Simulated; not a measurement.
# TiIF₃: single points with varied inputs

How do the results and run time of TiIF₃ respond when the settings are drawn wide?

Method: the settings change from run to run; program: unnamed code, Gaussian basis.

**1. The relaxed structure**

The structure was relaxed beforehand with PBE0-D4 in a triple-zeta def2 set. I takes a core potential in def2 sets; no spin-orbit term is included.

SMILES `[F][Ti]([F])([F])[I]`, 5 atoms, charge 0, spin multiplicity 1.

Atoms are counted from 1 here; the program's logs count them from 0.

Bond lengths: F1–Ti2 1.736 Å, Ti2–F3 1.736 Å, Ti2–F4 1.736 Å, Ti2–I5 2.548 Å. Angles: F1–Ti2–F3 109.5°, F1–Ti2–F4 109.5°, F1–Ti2–I5 109.4°, F3–Ti2–F4 109.5°, F3–Ti2–I5 109.4°, F4–Ti2–I5 109.4°.

**2. B3LYP5/def2-mTZVPP**

Set apart from the defaults: finite nuclei.

Contents of in.yaml:

```yaml
crystal:
  periodic: [false, false, false]
  atoms:
    - {symbol: F, position_ang: [-0.870876, -0.558400, 1.460533]}
    - {symbol: Ti, position_ang: [0.030105, -0.173026, 0.027636]}
    - {symbol: F, position_ang: [1.714739, -0.493592, 0.297288]}
    - {symbol: F, position_ang: [-0.540675, -1.141475, -1.295159]}
    - {symbol: I, position_ang: [-0.283393, 2.292893, -0.531699]}
basis:
  gaussian: {orbitals: def2-mTZVPP, nuclear_model: gaussian}
hamiltonian: {xc: {name: B3LYP5}}
output: {forces: true}
```

Run with:

```
$ dft run in.yaml --threads 4 --pin off --events-out ev --progress --plain --max-ram 10444MiB
```

The log of the run:

```text
Functional definition: B3LYP5
  name "B3LYP5"
  cite "Stephens, Devlin, Chabalowski & Frisch, J. Phys. Chem. 98, 11623 (1994) doi:10.1021/j100096a001"
  cite "Becke, Phys. Rev. A 38, 3098 (1988) doi:10.1103/PhysRevA.38.3098"
  cite "Lee, Yang & Parr, Phys. Rev. B 37, 785 (1988) doi:10.1103/PhysRevB.37.785"
  cite "Vosko, Wilk & Nusair, Can. J. Phys. 58, 1200 (1980) doi:10.1139/p80-159"
  parameter a0 = 0.2
  parameter ax = 0.72
  parameter ac = 0.81
  exchange = (1 - a0 - ax)*slater_x + ax*b88_x + a0*exact_x
  correlation = (1 - ac)*vwn5_c + ac*lyp_c
1210 factors; their error is unknown
mean field evaluation 1: about -39362.8193 eV, gradient 7.2e1 eV
mean field evaluation 2: about -39150.0469 eV, gradient 4.3e2 eV
mean field evaluation 4: about -39368.8953 eV, gradient 2.8e1 eV
mean field evaluation 8: about -39370.4477 eV, gradient 3.5e-2 eV
mean field evaluation 16: about -39370.7871 eV, gradient 2.5e-4 eV
mean field -39370.78705790 eV, -1446.8497378997 hartree, gradient 1.9e-5 eV, S^2 0.000000; 0 other end points of the search recorded, 0 dependent functions left out
the calculation of the forces begins
reference -39370.78725368 eV, -1446.8497450947 hartree; 37, 37 occupied and 104, 104 virtual orbitals, 1210 factors
Total energy: -39370.78725368 eV, -1446.8497450947 hartree
Atom 0 at    -0.870876    -0.558400     1.460533 Å, force    -0.394404    -0.187515     0.634869 eV/Å
Atom 1 at     0.030105    -0.173026     0.027636 Å, force    -0.049631     0.389587    -0.088292 eV/Å
Atom 2 at     1.714739    -0.493592     0.297288 Å, force     0.743987    -0.158835     0.122741 eV/Å
Atom 3 at    -0.540675    -1.141475    -1.295159 Å, force    -0.249056    -0.444130    -0.578341 eV/Å
Atom 4 at    -0.283393     2.292893    -0.531699 Å, force    -0.050895     0.400891    -0.090978 eV/Å
Dipole moment:    -0.017297     0.136026    -0.030843 e Å
```

It took 2 s on 4 threads of Arm Neoverse V2, shared host.

Largest force 0.771 eV/Å, dipole 0.68 D.

**3. HSE06/def2-TZVP**

Options: charge -1, multiplicity 2, D3(BJ) with three-body dispersion.

in.yaml, as its differences from that of step 2:

```diff
@@ -9,4 +9,6 @@
 basis:
-  gaussian: {orbitals: def2-mTZVPP, nuclear_model: gaussian}
-hamiltonian: {xc: {name: B3LYP5}}
+  gaussian: {orbitals: def2-TZVP}
+total_charge: -1
+magnetization: {spin_polarized: true, initial_magnetization: 1}
+hamiltonian: {xc: {name: HSE06}, dispersion: d3bjatm}
 output: {forces: true}
```

The command is unchanged.

The log of the run:

```text
Functional definition: HSE06
  name "HSE06"
  cite "Heyd, Scuseria & Ernzerhof, J. Chem. Phys. 118, 8207 (2003) doi:10.1063/1.1564060"
  cite "Krukau, Vydrov, Izmaylov & Scuseria, J. Chem. Phys. 125, 224106 (2006) doi:10.1063/1.2404663"
  cite "Heyd & Scuseria, J. Chem. Phys. 120, 7274 (2004) doi:10.1063/1.1668634"
  cite "Ernzerhof & Perdew, J. Chem. Phys. 109, 3313 (1998) doi:10.1063/1.476928"
  cite "Perdew, Burke & Ernzerhof, Phys. Rev. Lett. 77, 3865 (1996) doi:10.1103/PhysRevLett.77.3865"
  parent pbe
  parameter a = 0.25
  parameter omega = 0.11/bohr
  # The whole range is PBE's own exchange, as in plane waves. The composition of these papers is wPBEh.
  exchange = pbe_x - a*pbe_x_sr(omega) + a*exact_x_sr(omega)
  correlation = pbe_c
1352 factors; their error is unknown
81 factors; integrals over basis functions are off by at most 6.6e-7 eV
mean field evaluation 1: about -39365.3371 eV, gradient 1.2e1 eV
mean field evaluation 2: about -39365.2361 eV, gradient 1.5e1 eV
mean field evaluation 4: about -39365.8341 eV, gradient 1.8e0 eV
mean field evaluation 8: about -39365.8493 eV, gradient 8.3e-2 eV
mean field evaluation 16: about -39366.2811 eV, gradient 2.9e-2 eV
mean field evaluation 32: about -39366.2055 eV, gradient 4.3e0 eV
mean field evaluation 64: about -39366.2795 eV, gradient 7.8e-1 eV
mean field -39366.28292754 eV, -1446.6842141622 hartree, gradient 2.0e-6 eV, S^2 0.752082; 12 other end points of the search recorded, 0 dependent functions left out
the calculation of the forces begins
reference -39366.28297826 eV, -1446.6842160261 hartree; 38, 37 occupied and 150, 151 virtual orbitals, 1352 factors
Total energy: -39366.38210446 eV, -1446.6878588469 hartree
Atom 0 at    -0.870876    -0.558400     1.460533 Å, force    -1.478168    -0.411988     2.261373 eV/Å
Atom 1 at     0.030105    -0.173026     0.027636 Å, force    -0.773206     1.138260     0.631604 eV/Å
Atom 2 at     1.714739    -0.493592     0.297288 Å, force     3.232090    -0.694241     0.161217 eV/Å
Atom 3 at    -0.540675    -1.141475    -1.295159 Å, force    -0.748103    -1.837487    -2.649039 eV/Å
Atom 4 at    -0.283393     2.292893    -0.531699 Å, force    -0.232613     1.805456    -0.405156 eV/Å
Dipole moment:    -0.069508     0.436965    -0.079350 e Å
```

Run time: 34 s. Hardware: 4 threads of Arm Neoverse V2, shared host; peak memory 1.1 GiB.

Largest force 3.310 eV/Å, ⟨S²⟩ 0.752.

**4. B97/def2-TZVPP**

Set apart from the defaults: charge -1, multiplicity 2.

in.yaml, as its differences from that of step 3:

```diff
@@ -9,6 +9,5 @@
 basis:
-  gaussian: {orbitals: def2-TZVP}
+  gaussian: {orbitals: def2-TZVPP}
 total_charge: -1
 magnetization: {spin_polarized: true, initial_magnetization: 1}
-hamiltonian: {xc: {name: HSE06}, dispersion: d3bjatm}
-output: {forces: true}
+hamiltonian: {xc: {name: B97}}
```

The command is unchanged.

The log of the run:

```text
Functional definition: B97
  name "B97"
  cite "Becke, J. Chem. Phys. 107, 8554 (1997) doi:10.1063/1.475007"
  parameter cx = 0.1943
  parameter cx0 = 0.8094
  parameter cx1 = 0.5073
  parameter cx2 = 0.7481
  parameter css0 = 0.1737
  parameter css1 = 2.3487
  parameter css2 = -2.4868
  parameter cos0 = 0.9454
  parameter cos1 = 0.7471
  parameter cos2 = -4.5961
  exchange = spin_sum(e_x_unif_s*poly(b97_u_x, cx0, cx1, cx2)) + cx*exact_x
  correlation = spin_sum(e_c_pw_same_spin*poly(b97_u_same, css0, css1, css2))
      + integral(e_c_pw_opposite_spin*poly(b97_u_opposite, cos0, cos1, cos2))
1377 factors; their error is unknown
mean field evaluation 1: about -39374.4813 eV, gradient 1.4e1 eV
mean field evaluation 2: about -39374.2427 eV, gradient 1.8e1 eV
mean field evaluation 4: about -39375.0729 eV, gradient 2.0e0 eV
mean field evaluation 8: about -39375.0872 eV, gradient 7.9e-2 eV
mean field evaluation 16: about -39375.4176 eV, gradient 3.0e-2 eV
mean field evaluation 32: about -39375.4045 eV, gradient 1.9e0 eV
mean field evaluation 64: about -39375.4160 eV, gradient 1.1e0 eV
mean field -39375.41929214 eV, -1447.0199693684 hartree, gradient 1.5e-6 eV, S^2 0.751875; 12 other end points of the search recorded, 0 dependent functions left out
reference -39375.41932386 eV, -1447.0199705340 hartree; 38, 37 occupied and 169, 170 virtual orbitals, 1377 factors
Total energy: -39375.41932386 eV, -1447.0199705340 hartree
```

Run time: 85 s. Hardware: 4 threads of Arm Neoverse V2, shared host; peak memory 1.4 GiB.

⟨S²⟩ 0.752.

**5. B2PLYP/def2-TZVPD**

This run has high accuracy, the search for lower states set to full.

in.yaml, as its differences from that of step 4:

```diff
@@ -9,5 +9,6 @@
 basis:
-  gaussian: {orbitals: def2-TZVPP}
-total_charge: -1
-magnetization: {spin_polarized: true, initial_magnetization: 1}
-hamiltonian: {xc: {name: B97}}
+  gaussian: {orbitals: def2-TZVPD}
+hamiltonian: {xc: {name: B2PLYP}}
+accuracy: high
+scf: {lower_state_search: full}
+output: {forces: true}
```

Same command.

The log of the run:

```text
Functional definition: B2PLYP
  name "B2PLYP"
  cite "Grimme, J. Chem. Phys. 124, 034108 (2006) doi:10.1063/1.2148954"
  cite "Becke, Phys. Rev. A 38, 3098 (1988) doi:10.1103/PhysRevA.38.3098"
  cite "Lee, Yang & Parr, Phys. Rev. B 37, 785 (1988) doi:10.1103/PhysRevB.37.785"
  parameter a = 0.53
  parameter c = 0.27
  exchange = (1 - a)*b88_x + a*exact_x
  correlation = (1 - c)*lyp_c + c*(mp2_os + mp2_ss)
3721 factors; integrals over basis functions are off by at most 6.0e-9 eV
mean field evaluation 1: about -39342.3682 eV, gradient 6.9e1 eV
mean field evaluation 2: about -39342.5237 eV, gradient 6.9e1 eV
mean field evaluation 4: about -39349.4541 eV, gradient 2.5e1 eV
mean field evaluation 8: about -39350.2422 eV, gradient 1.7e0 eV
mean field evaluation 16: about -39350.2486 eV, gradient 1.1e-3 eV
mean field evaluation 32: about -39294.8186 eV, gradient 1.7e2 eV
mean field evaluation 64: about -39277.1414 eV, gradient 1.9e2 eV
mean field evaluation 96: about -39350.2486 eV, gradient 5.2e-8 eV
mean field evaluation 128: about -39350.2486 eV, gradient 8.5e-8 eV
mean field -39350.24860099 eV, -1446.0949635300 hartree, gradient 5.3e-8 eV, S^2 0.000000; 3 other end points of the search recorded, 0 dependent functions left out
12 core orbitals not correlated: weight in the atoms' cores, before any rotation towards them, 1.000 or more for the frozen orbitals, at most 0.000 for the correlated occupied ones
reference -39350.24862984 eV, -1446.0949645900 hartree; 25, 25 occupied and 190, 190 virtual orbitals, 3721 factors
second order -54.84157983 eV of doubles, -0.00000000 eV of singles
the calculation of the forces begins
Total energy: -39365.05585639 eV, -1446.6391201291 hartree
Atom 0 at    -0.870876    -0.558400     1.460533 Å, force    -0.312026    -0.140357     0.499005 eV/Å
Atom 1 at     0.030105    -0.173026     0.027636 Å, force    -0.060714     0.477539    -0.108388 eV/Å
Atom 2 at     1.714739    -0.493592     0.297288 Å, force     0.585827    -0.117764     0.095160 eV/Å
Atom 3 at    -0.540675    -1.141475    -1.295159 Å, force    -0.197434    -0.342797    -0.457803 eV/Å
Atom 4 at    -0.283393     2.292893    -0.531699 Å, force    -0.015654     0.123378    -0.027974 eV/Å
Dipole moment:    -0.016173     0.127181    -0.028838 e Å
```

Run time: 61 s. Hardware: 4 threads of Arm Neoverse V2, shared host; peak memory 1.6 GiB.

Largest force 0.605 eV/Å, dipole 0.63 D.

**6. HSE06/x2c-TZVPPall**

This run has a grid of angular degree 23, high accuracy.

in.yaml, as its differences from that of step 5:

```diff
@@ -9,6 +9,5 @@
 basis:
-  gaussian: {orbitals: def2-TZVPD}
-hamiltonian: {xc: {name: B2PLYP}}
+  gaussian: {orbitals: x2c-TZVPPall, final_grid: {core_spheres: 8, valence_spheres: 7, degree: 23}}
+hamiltonian: {xc: {name: HSE06}}
 accuracy: high
-scf: {lower_state_search: full}
 output: {forces: true}
```

The command is unchanged.

The log of the run:

```text
Functional definition: HSE06
  name "HSE06"
  cite "Heyd, Scuseria & Ernzerhof, J. Chem. Phys. 118, 8207 (2003) doi:10.1063/1.1564060"
  cite "Krukau, Vydrov, Izmaylov & Scuseria, J. Chem. Phys. 125, 224106 (2006) doi:10.1063/1.2404663"
  cite "Heyd & Scuseria, J. Chem. Phys. 120, 7274 (2004) doi:10.1063/1.1668634"
  cite "Ernzerhof & Perdew, J. Chem. Phys. 109, 3313 (1998) doi:10.1063/1.476928"
  cite "Perdew, Burke & Ernzerhof, Phys. Rev. Lett. 77, 3865 (1996) doi:10.1103/PhysRevLett.77.3865"
  parent pbe
  parameter a = 0.25
  parameter omega = 0.11/bohr
  # The whole range is PBE's own exchange, as in plane waves. The composition of these papers is wPBEh.
  exchange = pbe_x - a*pbe_x_sr(omega) + a*exact_x_sr(omega)
  correlation = pbe_c
3670 factors; integrals over basis functions are off by at most 2.6e-8 eV
104 factors; integrals over basis functions are off by at most 1.2e-9 eV
mean field evaluation 1: about -225005.7228 eV, gradient 6.2e1 eV
mean field evaluation 2: about -224928.5185 eV, gradient 2.6e2 eV
mean field evaluation 4: about -225009.8065 eV, gradient 2.7e1 eV
mean field evaluation 8: about -225011.3585 eV, gradient 1.1e0 eV
mean field evaluation 16: about -225011.3602 eV, gradient 2.0e-4 eV
mean field -225011.36020313 eV, -8269.0149692871 hartree, gradient 6.0e-8 eV, S^2 0.000000; 0 other end points of the search recorded, 0 dependent functions left out
the calculation of the forces begins
reference -225011.36020829 eV, -8269.0149694769 hartree; 51, 51 occupied and 166, 166 virtual orbitals, 3670 factors
Total energy: -225011.36020829 eV, -8269.0149694769 hartree
Relativity: scalar
Atom 0 at    -0.870876    -0.558400     1.460533 Å, force     0.015137     0.000680    -0.021752 eV/Å
Atom 1 at     0.030105    -0.173026     0.027636 Å, force     0.006527    -0.058176     0.014346 eV/Å
Atom 2 at     1.714739    -0.493592     0.297288 Å, force    -0.024862    -0.001016    -0.002948 eV/Å
Atom 3 at    -0.540675    -1.141475    -1.295159 Å, force     0.009599     0.008850     0.021443 eV/Å
Atom 4 at    -0.283393     2.292893    -0.531699 Å, force    -0.006401     0.049662    -0.011089 eV/Å
Dipole moment:    -0.015657     0.123110    -0.027911 e Å
```

It took 13 s on 4 threads of Arm Neoverse V2, shared host; peak memory 1.4 GiB.

Largest force 0.060 eV/Å, dipole 0.61 D.

(Part 1 of 2 ends here.)
